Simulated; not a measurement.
# MoPd (R-3m): single point with PBEsol

Aim: the single point of MoPd with PBEsol.

All numbers are computed with an electronic-structure code; they aren't measurements. Logs are shortened: lines on timing, memory, paths and dates and some standing lists are left out, and cuts for length are marked.

**1. The cell of the first run**

Symmetry: R-3m, No. 166, trigonal system. Conventional cell: a = 2.660 Å, b = 2.660 Å, c = 13.353 Å, α = 90.00°, β = 90.00°, γ = 120.00°. Around Pd (site symmetry -3m) lie 6 Pd at 2.66 Å and 6 Mo at 2.70 Å. Mo (site symmetry -3m) has 6 Mo at 2.66 Å and 6 Pd at 2.70 Å as nearest neighbours.

The cell comes from a database or a generator and needn't be the stable form of this composition.

**2. Single point, PBEsol (volume scaled by 0.88)**

The input, input.yaml:

```yaml
crystal:
  lattice:
    - [1.3297799699, 0.7677488236, 4.4510097733]
    - [-1.3297799699, 0.7677488236, 4.4510097733]
    - [0.0, -1.5354976472, 4.4510097733]
  atoms:
    - { symbol: Pd, position: [0.5, 0.5, 0.5] }
    - { symbol: Mo, position: [0.0, 0.0, 0.0] }
kpoints:
  mp_grid: { grid: [11, 11, 11] }
scf:
  occupations: { method: methfessel_paxton, width: 0.1 }
hamiltonian:
  xc: pbesol
  pseudopotentials: { kind: all_electron, lapw: { basis_error: 0.001 } }
output:
  forces: true
  stress: true
  eigenvalues: true
```

Potentials or basis: all-electron LAPW, scalar-relativistic.

On the command line:

```console
$ dft run input.yaml --threads 1 --pin off --max-ram 3072MiB --backend cpu --events-out ev --progress --plain --runs-dir out
```

Log:

```text
Warning: RAYON_NUM_THREADS=1 ignored (pool sized by the plan → 1); use --threads N
LAPW: plane waves up to 8.689 Å⁻¹, error target 1.0e-3 eV per atom; small_component_spin mean_spin; Mo in spheres of 1.330 Å, 30 of its electrons in bands, Dirac shells []; Pd in spheres of 1.330 Å, 28 of its electrons in bands, Dirac shells [] (how accurate: hamiltonian.pseudopotentials.lapw.basis_error, Limitations)
Engine: dft, aarch64-unknown-linux-gnu
Pseudopotentials: kind: all_electron
Pseudopotential: Pd, LAPW, valence charge 28, lapw/all_electron/scalar/gaussian/Pd, Koelling and Harmon's equation, gaussian nucleus
Pseudopotential: Mo, LAPW, valence charge 30, lapw/all_electron/scalar/gaussian/Mo, Koelling and Harmon's equation, gaussian nucleus
Functional definition: PBEsol
  exchange = pbesol_x
  correlation = pbesol_c
Crystal: 2 atoms, lattice volume = 27.265 Å³
Basis set: ecut = 287.6215583514216 eV, 325 PW (Γ), FFT grids on a1−a3, a2−a3, a3, exchange–correlation at level 2
Bands: 35, of which v1, the nominal top of the filled ones, is band 29 counted from 1 (28 counted from 0)
Symmetry: 12 space group operations
Space group: R-3m (ITA 166), of the structure as read, at distance tolerance 3.0e-5 Å
k-points: 146 of 1331
Non-local potential: Pd, projectors of the file, none
Non-local potential: Mo, projectors of the file, none
Initial density: superposition of atomic densities (chi_scale 0.1, normalization cell, long waves kept (reshape's long-wave potential 0.00 eV rms))
Initial wavefunctions: plane waves of lowest kinetic energy (no species holds an atomic orbital)
Functional: x = pbesol(κ = 0.804, μ = 0.12345679012345678), c = pbesol(β = 0.046)
iter 1 solved again at ethr=3.77e-2 eV; its pass at ethr=1.00e-1 eV (dr2=2.19e1 eV) is discarded
SCF iter   1: F=—  HF=-247364.288545 eV  |F-HF|=—  |Δ(HF+E_count)|=         —  Δρ=1.57e-1  dr2=2.19e1  ethr=3.77e-2  ⟨swp⟩=2.0  Hψ=30485  notcnv=0
preconditioner: auto → Kerker (q_TF=auto, 3.094 Å⁻¹)  [metal: Δε(μ)=0.002 eV  Ē_g=9.277 eV  σ=0.100 eV  W_gap=0.02  n_scr=16 (ndim 8)  ℏωp=28.4 eV  f_vac=0.000  D(μ)=2.49/eV (n_scr^D=28)]
SCF iter   2: F=—  HF=-247367.438348 eV  |F-HF|=—  |Δ(HF+E_count)|=    3.15e0  S|Δr|=    0.00e0  Δρ=1.15e-1  dr2=9.46e0  ethr=3.77e-2  ⟨swp⟩=2.4  Hψ=13942  notcnv=0
iter 3 solved again at ethr=1.57e-3 eV; its pass at ethr=1.63e-2 eV (dr2=9.10e-1 eV) is discarded
SCF iter   3: F=—  HF=-247360.090452 eV  |F-HF|=—  |Δ(HF+E_count)|=    7.35e0  S|Δr|=    0.00e0  Δρ=4.43e-2  dr2=9.09e-1  ethr=1.57e-3  ⟨swp⟩=2.0  Hψ=24583  notcnv=0
SCF iter   4: F=—  HF=-247359.995839 eV  |F-HF|=—  |Δ(HF+E_count)|=   9.46e-2  S|Δr|=    0.00e0  Δρ=6.06e-2  dr2=3.68e0  ethr=1.57e-3  ⟨swp⟩=2.6  Hψ=13998  notcnv=0
SCF iter   5: F=—  HF=-247359.720667 eV  |F-HF|=—  |Δ(HF+E_count)|=   2.75e-1  S|Δr|=    0.00e0  Δρ=4.19e-2  dr2=1.73e0  ethr=1.57e-3  ⟨swp⟩=2.0  Hψ=13266  notcnv=0
SCF iter   6: F=—  HF=-247359.551865 eV  |F-HF|=—  |Δ(HF+E_count)|=         —  Δρ=2.28e-2  dr2=5.09e-1  ethr=1.57e-3  ⟨swp⟩=2.0  Hψ=13343  notcnv=0
the basis was enlarged: its passes take 505.0 KiB over the memory plan, 1 of 1 planned eigensolver slots
SCF iter   7: F=—  HF=-247359.469733 eV  |F-HF|=—  |Δ(HF+E_count)|=   8.21e-2  S|Δr|=    0.00e0  Δρ=4.39e-3  dr2=1.69e-2  ethr=8.78e-4  ⟨swp⟩=2.0  Hψ=13410  notcnv=0
SCF iter   8: F=—  HF=-247359.467621 eV  |F-HF|=—  |Δ(HF+E_count)|=   2.11e-3  S|Δr|=    0.00e0  Δρ=1.27e-3  dr2=3.91e-4  ethr=2.91e-5  ⟨swp⟩=2.0  Hψ=14960  notcnv=0
SCF iter   9: F=—  HF=-247359.467578 eV  |F-HF|=—  |Δ(HF+E_count)|=   4.30e-5  S|Δr|=    0.00e0  Δρ=7.97e-4  dr2=4.72e-4  ethr=6.74e-7  ⟨swp⟩=2.0  Hψ=14958  notcnv=0
SCF iter  10: F=—  HF=-247359.467568 eV  |F-HF|=—  |Δ(HF+E_count)|=   9.87e-6  S|Δr|=    0.00e0  Δρ=5.68e-4  dr2=2.73e-4  ethr=6.74e-7  ⟨swp⟩=2.0  Hψ=14955  notcnv=0
SCF iter  11: F=—  HF=-247359.467532 eV  |F-HF|=—  |Δ(HF+E_count)|=   3.62e-5  S|Δr|=    0.00e0  Δρ=1.41e-4  dr2=1.48e-5  ethr=4.71e-7  ⟨swp⟩=2.0  Hψ=14955  notcnv=0
SCF iter  12: F=—  HF=-247359.467530 eV  |F-HF|=—  |Δ(HF+E_count)|=   2.04e-6  S|Δr|=    0.00e0  Δρ=5.49e-5  dr2=2.41e-6  ethr=2.55e-8  ⟨swp⟩=2.0  Hψ=14955  notcnv=0
SCF iter  13: F=-247359.467530 eV  HF=-247359.467530 eV  |F-HF|=6.91e-8  |Δ(HF+E_count)|=   5.10e-7  S|Δr|=    0.00e0  Δρ=1.24e-5  dr2=4.01e-8  ethr=4.15e-9  ⟨swp⟩=2.0  Hψ=14955  notcnv=0
SCF 1 converged in 13 iterations: F = -247359.467530 eV  dr2 = 4.01e-8
SCF converged after 13 iterations
Stability not checked: this state was not tested for a lower state beside it, because cold or Methfessel-Paxton smearing, or corrected tetrahedra, fill the levels in a way that the test cannot read (fill_not_monotonic; see scf.lower_state_search)
Free energy (F): -247359.467530 eV
Harris-Foulkes:  -247359.467530 eV  (|F-HF|=6.91e-8)
Internal energy: -247359.465341 eV  (E = F + TS)
E sigma→0 (E₀):  -247359.466983 eV
Entropy (-TS):   -0.002188 eV (-1.094 meV/atom)
Fermi energy:    25.759780 eV
--- Per-component energies (eV) ---
  E_band       = -7050.927460
  E_kinetic    = 257336.715680
  E_xc         = -7170.298499
  E_electrostatic = -497525.882522  (all electrons and nuclei)
  E_smearing   = -0.002188  (= −TS)
  E_closure    = 0.000000  (closes the sum)
  E_atoms      = -247343.600601  (free atoms, spherical and without spin; not in F)
  Σ components = -247359.467530   (vs F -247359.467530, Δ=0.00e0)
  Basis errors (estimates in eV, not in F): energy 1.7e-4 per atom: plane waves 1.3e-4 (6.8e-5 summed), levels above the bands 0.0e0, relativity 2.1e-8, radial functions 3.5e-5, core shells 3.5e-7; eigenvalues (radial functions only) 2.4e-6; not estimated: angular momenta, meshes, grids; target (lapw.basis_error) 1.0e-3; muffin-tin radii Mo 1.330 Å, Pd 1.330 Å
--- Forces (eV/Å), atoms counted from 1 ---
  atom   1  Pd    -0.00000000     0.00000000    -0.00000000
  atom   2  Mo     0.00000000     0.00000000    -0.00000000
  max |Σ_I F_I| component: 1.26e-29 eV/Å
--- Stress (GPa, compression-positive) ---
       25.674464       0.000000       0.000000
        0.000000      25.674464       0.000000
        0.000000       0.000000      24.185480
  P = ⅓ Tr σ = 25.1781 GPa (251.781 kbar)
--- Band table (eV; the first three rows and the last of 146) ---
  k-point 0: bands = ["-349.5373", "-349.4999", "-349.4999", "-299.7993", "-299.7519", "-299.7519", "-299.6580", "-299.6580", "-191.6894", "-191.6894", "-191.6796", "-191.6517", "-191.6517", "-59.4261", "-35.2327", "-25.3491", "-24.8589", "-24.8589", "-9.4407", "-8.3496", "-8.3496", "17.5408", "19.3454", "21.8893", "21.8893", "22.7190", "22.9843", "22.9843", "25.6057", "25.6057", "26.3164", "28.7689", "28.7689", "35.6306", "39.1579"]
  k-point 1: bands = ["-349.5373", "-349.4999", "-349.4999", "-299.7993", "-299.7519", "-299.7519", "-299.6580", "-299.6580", "-191.6894", "-191.6894", "-191.6796", "-191.6517", "-191.6517", "-59.4215", "-35.2090", "-25.3435", "-24.8957", "-24.8678", "-9.4211", "-8.4979", "-8.3826", "17.8632", "19.6025", "21.7305", "22.0864", "22.6569", "22.9108", "23.0253", "25.1471", "25.8017", "25.8522", "28.6144", "29.6905", "35.5711", "39.9432"]
  k-point 2: bands = ["-349.5373", "-349.4999", "-349.4999", "-299.7993", "-299.7519", "-299.7519", "-299.6580", "-299.6580", "-191.6894", "-191.6894", "-191.6796", "-191.6517", "-191.6517", "-59.4092", "-35.1452", "-25.3283", "-24.9937", "-24.8916", "-9.3682", "-8.8858", "-8.4704", "18.7253", "20.2031", "21.4129", "21.9505", "22.6298", "23.0984", "23.1966", "24.3918", "25.1228", "26.6322", "28.2117", "31.2737", "35.6295", "41.4331"]
  k-point 145: bands = ["-349.5373", "-349.4999", "-349.4999", "-299.7993", "-299.7519", "-299.7519", "-299.6580", "-299.6580", "-191.6894", "-191.6894", "-191.6796", "-191.6517", "-191.6517", "-59.4215", "-35.2125", "-25.3301", "-24.8959", "-24.8678", "-9.4597", "-8.4977", "-8.3836", "19.1736", "20.2935", "21.5408", "21.8005", "22.2332", "22.6205", "23.4896", "24.4936", "24.7142", "25.2941", "28.0757", "28.1386", "39.5225", "41.2203"]
```

Run time: 59 s. Hardware: 1 thread of Arm Neoverse V2, shared host; peak memory 0.64 GiB.

Results:

```yaml
Free_energy: -247359.4675 eV
Pressure: 25.2 GPa
Band_gap_on_the_k_mesh: none (metal or under the smearing width)
```

Stress tensor (GPa, compression positive):
```
25.67  0.00  0.00
 0.00 25.67  0.00
 0.00  0.00 24.19
```

Levels at points of the mesh, in eV from the Fermi level:
```tsv
k point	band 25	band 26	band 27	band 28	band 29	band 30	band 31	band 32	band 33	band 34
(0.00, 0.00, 0.00)	-3.87	-3.04	-2.78	-2.78	-0.15	-0.15	0.56	3.01	3.01	9.87
```

Caveat: so large a pressure means that the cell lies far from this level's equilibrium, or that cutoff or potentials fall short.
